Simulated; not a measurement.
**TiO2: scans of the energy surface**

The task, for TiO2: break the symmetry and see whether a relaxation comes back.

Program: an electronic-structure code. Level of theory: DFT PBE, scalar-relativistic, plane waves, PAW. These are calculated values, not measurements.

1 further run of the same task is left out (set aside as unsound or not needed).

**1. The system as given**

Symmetry: I4_1/amd, No. 141, tetragonal system. Conventional cell: a = 3.799 Å, b = 3.799 Å, c = 9.697 Å, α = 90.00°, β = 90.00°, γ = 90.00°. Ti (site symmetry -4m2) is surrounded by 6 O at 1.95 to 2.00 Å. O (site symmetry 2mm) is surrounded by 3 Ti at 1.95 to 2.00 Å.

Coordinates:

```xyz
6
Lattice="-1.8996 1.8996 4.8484 1.8996 -1.8996 4.8484 1.8996 1.8996 -4.8484" Properties=species:S:1:pos:R:3 pbc="T T T"
Ti    0.0000    0.0000    0.0000
Ti    0.0000    1.8996    2.4242
O     0.0000    0.0000    2.0025
O     0.0000    1.8996    4.4267
O     0.0000    1.8996    0.4217
O     0.0000    0.0000    7.6944
```

It is the result of an earlier relaxation at this level (volume 11.66 Å³/atom; gap on the mesh: 2.13 eV).

**2. The reference cell**

Reference values: F = -7277.5000 eV; pressure 0.02 GPa; largest force 0.001 eV/Å; gap on the mesh 2.16 eV. It was computed beforehand with the settings of the runs below.

**3. The disturbance**

Atom 6 moved 0.30 Å. Displacements in the unstrained cell, with the mean shift removed:

| atom | ux (Å) | uy (Å) | uz (Å) |
| --- | --- | --- | --- |
| Ti1 | -0.047 | 0.017 | -0.003 |
| Ti2 | -0.047 | 0.017 | -0.003 |
| O3 | -0.047 | 0.017 | -0.003 |
| O4 | -0.047 | 0.017 | -0.003 |
| O5 | -0.047 | 0.017 | -0.003 |
| O6 | 0.235 | -0.084 | 0.013 |

**4. Single point of the disturbed structure**

input.yaml

```yaml
crystal:
  lattice:
    - [-1.8996112689, 1.8996112689, 4.8484484641]
    - [1.8996112689, -1.8996112689, 4.8484484641]
    - [1.8996112689, 1.8996112689, -4.8484484641]
  atoms:
    - { symbol: Ti, position: [0.0041583871, -0.0126409022, -0.0079548061] }
    - { symbol: Ti, position: [0.7541583871, 0.2373590978, 0.4920451939] }
    - { symbol: O, position: [0.2106651115, 0.1938658222, -0.0079548061] }
    - { symbol: O, position: [0.9606651115, 0.4438658222, 0.4920451939] }
    - { symbol: O, position: [0.5476516627, 0.0308523734, 0.4920451939] }
    - { symbol: O, position: [0.7727013403, 0.8566977866, 0.0397740304] }
basis:
  ecutwfc: 420
kpoints:
  mp_grid: { grid: [8, 8, 8] }
hamiltonian:
  xc: pbe
scf:
  occupations: { method: gaussian, width: 0.05 }
output:
  forces: true
  stress: true
  eigenvalues: true
```

Run with:

```sh
$ dft run input.yaml --threads 1 --pin off --max-ram 2560MiB --backend cpu --events-out ev --progress --plain --runs-dir out
```

What it wrote, shortened:

```text
Warning: RAYON_NUM_THREADS=1 ignored (pool sized by the plan → 1); use --threads N
[...]
Pseudopotentials: kind: paw
Pseudopotential: Ti, paw, valence charge 12, recommended cutoff 420 eV (normal), Ti.paw
Pseudopotential: O, paw, valence charge 6, recommended cutoff 420 eV (normal), O.paw
Functional definition: PBE
[...]
Crystal: 6 atoms, lattice volume = 69.983 Å³
Basis set: ecut = 420 eV, 1365 PW (Γ), FFT grids on a1+a3, a2+a3, a3, exchange–correlation on 54×54×80 points (8 copies of the dense FFT grid, shifted against one another)
Bands: 30, of which v1, the nominal top of the filled ones, is band 24 counted from 1 (23 counted from 0)
Symmetry: 1 space group operations
Space group: P1 (ITA 1), of the structure as read, at distance tolerance 4.1e-5 Å
k-points: 260 of 512 (time reversal used)
[...]
SCF iter   1: F=—  HF=-7276.838056 eV  |F-HF|=—  |Δ(HF+E_count)|=         —  Δρ=3.84e-3  dr2=4.05e-3  ethr=1.77e-3  ⟨swp⟩=4.5  Hψ=31864  notcnv=0
[...]
SCF iter   8: F=-7276.839882 eV  HF=-7276.839882 eV  |F-HF|=2.91e-8  |Δ(HF+E_count)|=   2.66e-7  Δρ=1.08e-5  dr2=7.69e-8  ethr=2.08e-10  ⟨swp⟩=7.2  Hψ=29496  notcnv=0
[...]
SCF converged after 8 iterations
Free energy (F): -7276.839882 eV
[...]
E sigma→0 (E₀):  -7276.839882 eV
Fermi energy:    8.179762 eV
[...]
--- Forces (eV/Å), atoms counted from 1 ---
  atom   1  Ti     0.10198505    -0.04615821     0.85182797
  atom   2  Ti     2.32260284     0.08329016    -0.66371698
  atom   3  O      0.80822811    -0.32487701    -0.33994405
  atom   4  O      2.02669486     0.15746421     0.50705044
  atom   5  O      0.12760676    -0.05226557    -0.35927573
  atom   6  O     -5.38705550     0.18253361     0.00405105
[...]
--- Stress (GPa, compression-positive) ---
       12.817911       0.482141       3.176313
        0.482142       1.364445       0.478688
        3.176316       0.478688       5.159540
  P = ⅓ Tr σ = 6.4473 GPa (64.473 kbar)
--- Band table (eV; the first three rows and the last of 260) ---
[...]
```

It took 44 s on 1 thread of Intel Xeon Platinum 8259CL at 2.50GHz (Skylake/Cascade Lake), shared host; peak memory 0.69 GiB.

**5. Relaxing from there**

input.yaml, as its differences from that of step 4:

```diff
@@ -24 +24,5 @@
   eigenvalues: true
+relax:
+  adjacent_minimum: "off"
+  f_tol: 0.01
+  max_steps: 80
```

Run with:

```sh
$ dft run input.yaml --threads 1 --pin off --max-ram 2560MiB --backend cpu --events-out ev --progress --plain --runs-dir out
```

What it wrote, shortened:

```text
Warning: output.stress: scf.convergence.dr2_threshold = 1e-7 eV (the SCF's general default) is looser than the 6e-10 eV advised for a printed stress (1e-10 eV for each atom of the cell: 6). What an SCF threshold leaves in a stress goes as its square root, and in the free energy as the [...]
Warning: RAYON_NUM_THREADS=1 ignored (pool sized by the plan → 1); use --threads N
[...]
[... 4 set-up lines as earlier in the session ...]
[...]
Crystal: 6 atoms, lattice volume = 69.983 Å³
Basis set: ecut = 420 eV, 1365 PW (Γ), FFT grids on a1+a3, a2+a3, a3, exchange–correlation on 54×54×80 points (8 copies of the dense FFT grid, shifted against one another)
Bands: 30, of which v1, the nominal top of the filled ones, is band 24 counted from 1 (23 counted from 0)
[... 2 set-up lines as earlier in the session ...]
[...]
  atom   3  O      0.00034762     0.00025642    -0.00668868
  atom   4  O      0.00070698     0.00017516    -0.00759416
  atom   5  O      0.00052102     0.00008431     0.00742532
  atom   6  O     -0.00099305     0.00035000     0.00705526
[...]
--- Stress (GPa, compression-positive) ---
        0.007658       0.000000       0.002223
        0.000000       0.004143      -0.000094
        0.002217      -0.000094      -0.030582
  P = ⅓ Tr σ = -0.0063 GPa (-0.063 kbar)
--- Band table (eV; the first three rows and the last of 260) ---
[...]
--- Relaxed structure (6 steps of the walk, 6 accepted, 0 SCFs on fresh bases) ---
  F+E_penalty+E_count = -7277.50002219 eV   max|allowed force component| = 7.597e-3 eV/Å
  atoms:
    - { symbol: Ti, position: [3.2352935409742328e-6, 3.7044983639967987e-5, 4.13794269535123e-5] }
    - { symbol: Ti, position: [0.7500500406275323, 0.25000678583191094, 0.5000514353933717] }
    - { symbol: O, position: [0.20653709354280306, 0.2065536704472214, -6.219582235336791e-6] }
    - { symbol: O, position: [0.9565530143617744, 0.4565404489813904, 0.49998480174763976] }
    - { symbol: O, position: [0.5434389759917547, 0.04339918054283398, 0.49994640762870457] }
    - { symbol: O, position: [0.7934176403825951, 0.7934628692130038, -1.7804714434201246e-5] }
```

Wall time 5.4 min (1 thread of Intel Xeon Platinum 8259CL at 2.50GHz (Skylake/Cascade Lake), shared host); peak memory 0.73 GiB.

Relaxation path:

| step | energy from step 1 (eV/cell) | largest force component (eV/Å) |
| --- | --- | --- |
| 1 | 0.0000 | 5.3865 |
| 2 | -0.5247 | 1.8058 |
| 3 | -0.6203 | 0.9130 |
| 4 | -0.6600 | 0.0386 |
| 5 | -0.6600 | 0.0380 |
| 6 | -0.6601 | 0.0076 |

Step 1 is the start.

**6. The disturbance**

All atoms moved at random, sigma 0.1 Å a component. Displacements in the unstrained cell, with the mean shift removed:

| atom | ux (Å) | uy (Å) | uz (Å) |
| --- | --- | --- | --- |
| Ti1 | -0.021 | 0.011 | 0.019 |
| Ti2 | 0.018 | -0.020 | -0.072 |
| O3 | -0.063 | -0.065 | -0.012 |
| O4 | 0.072 | 0.029 | -0.027 |
| O5 | -0.084 | -0.045 | 0.182 |
| O6 | 0.078 | 0.090 | -0.090 |

**7. Single point of the disturbed structure**

input.yaml

```yaml
crystal:
  lattice:
    - [-1.8996112689, 1.8996112689, 4.8484484641]
    - [1.8996112689, -1.8996112689, 4.8484484641]
    - [1.8996112689, 1.8996112689, -4.8484484641]
  atoms:
    - { symbol: Ti, position: [0.0049009541, -0.0035068372, -0.0025861418] }
    - { symbol: Ti, position: [0.7373655961, 0.2473612018, 0.4995248035] }
    - { symbol: O, position: [0.1880909717, 0.1887443259, -0.0337152679] }
    - { symbol: O, position: [0.9612322616, 0.4725694795, 0.5264264373] }
    - { symbol: O, position: [0.5505039846, 0.0399819357, 0.4660466014] }
    - { symbol: O, position: [0.8079062318, 0.8048498944, 0.0443035675] }
basis:
  ecutwfc: 420
kpoints:
  mp_grid: { grid: [8, 8, 8] }
hamiltonian:
  xc: pbe
scf:
  occupations: { method: gaussian, width: 0.05 }
output:
  forces: true
  stress: true
  eigenvalues: true
```

Run with:

```sh
$ dft run input.yaml --threads 1 --pin off --max-ram 2560MiB --backend cpu --events-out ev --progress --plain --runs-dir out
```

What it wrote, shortened:

```text
Warning: RAYON_NUM_THREADS=1 ignored (pool sized by the plan → 1); use --threads N
[...]
[... 4 set-up lines as earlier in the session ...]
[...]
Crystal: 6 atoms, lattice volume = 69.983 Å³
Basis set: ecut = 420 eV, 1365 PW (Γ), FFT grids on a1+a3, a2+a3, a3, exchange–correlation on 54×54×80 points (8 copies of the dense FFT grid, shifted against one another)
Bands: 30, of which v1, the nominal top of the filled ones, is band 24 counted from 1 (23 counted from 0)
[... 2 set-up lines as earlier in the session ...]
k-points: 260 of 512 (time reversal used)
[...]
SCF iter   1: F=—  HF=-7276.842230 eV  |F-HF|=—  |Δ(HF+E_count)|=         —  Δρ=4.07e-3  dr2=5.48e-3  ethr=1.77e-3  ⟨swp⟩=4.5  Hψ=31908  notcnv=0
[...]
SCF iter   8: F=-7276.843897 eV  HF=-7276.843897 eV  |F-HF|=5.62e-8  |Δ(HF+E_count)|=   2.86e-7  Δρ=8.58e-6  dr2=5.19e-8  ethr=2.08e-10  ⟨swp⟩=7.3  Hψ=28574  notcnv=0
[...]
SCF converged after 8 iterations
Free energy (F): -7276.843897 eV
[...]
E sigma→0 (E₀):  -7276.843897 eV
Fermi energy:    8.154986 eV
[...]
--- Forces (eV/Å), atoms counted from 1 ---
  atom   1  Ti    -0.07643837    -0.15620864    -0.39270999
  atom   2  Ti     0.34901509    -0.15655428     3.01874131
  atom   3  O      0.62161298     1.07161852    -0.02061483
  atom   4  O     -0.40547980    -0.32792076     0.78858309
  atom   5  O      0.44458616     0.14720883    -4.62286579
  atom   6  O     -0.93329048    -0.57815604     1.22882588
[...]
--- Stress (GPa, compression-positive) ---
       -2.532113       0.316500       0.833322
        0.316500       7.838224       0.791873
        0.833321       0.791872      13.819089
  P = ⅓ Tr σ = 6.3751 GPa (63.751 kbar)
--- Band table (eV; the first three rows and the last of 260) ---
[...]
```

Wall time 43 s (1 thread of Intel Xeon Platinum 8259CL at 2.50GHz (Skylake/Cascade Lake), shared host); peak memory 0.68 GiB.

(Continued in part 2 of 2.)
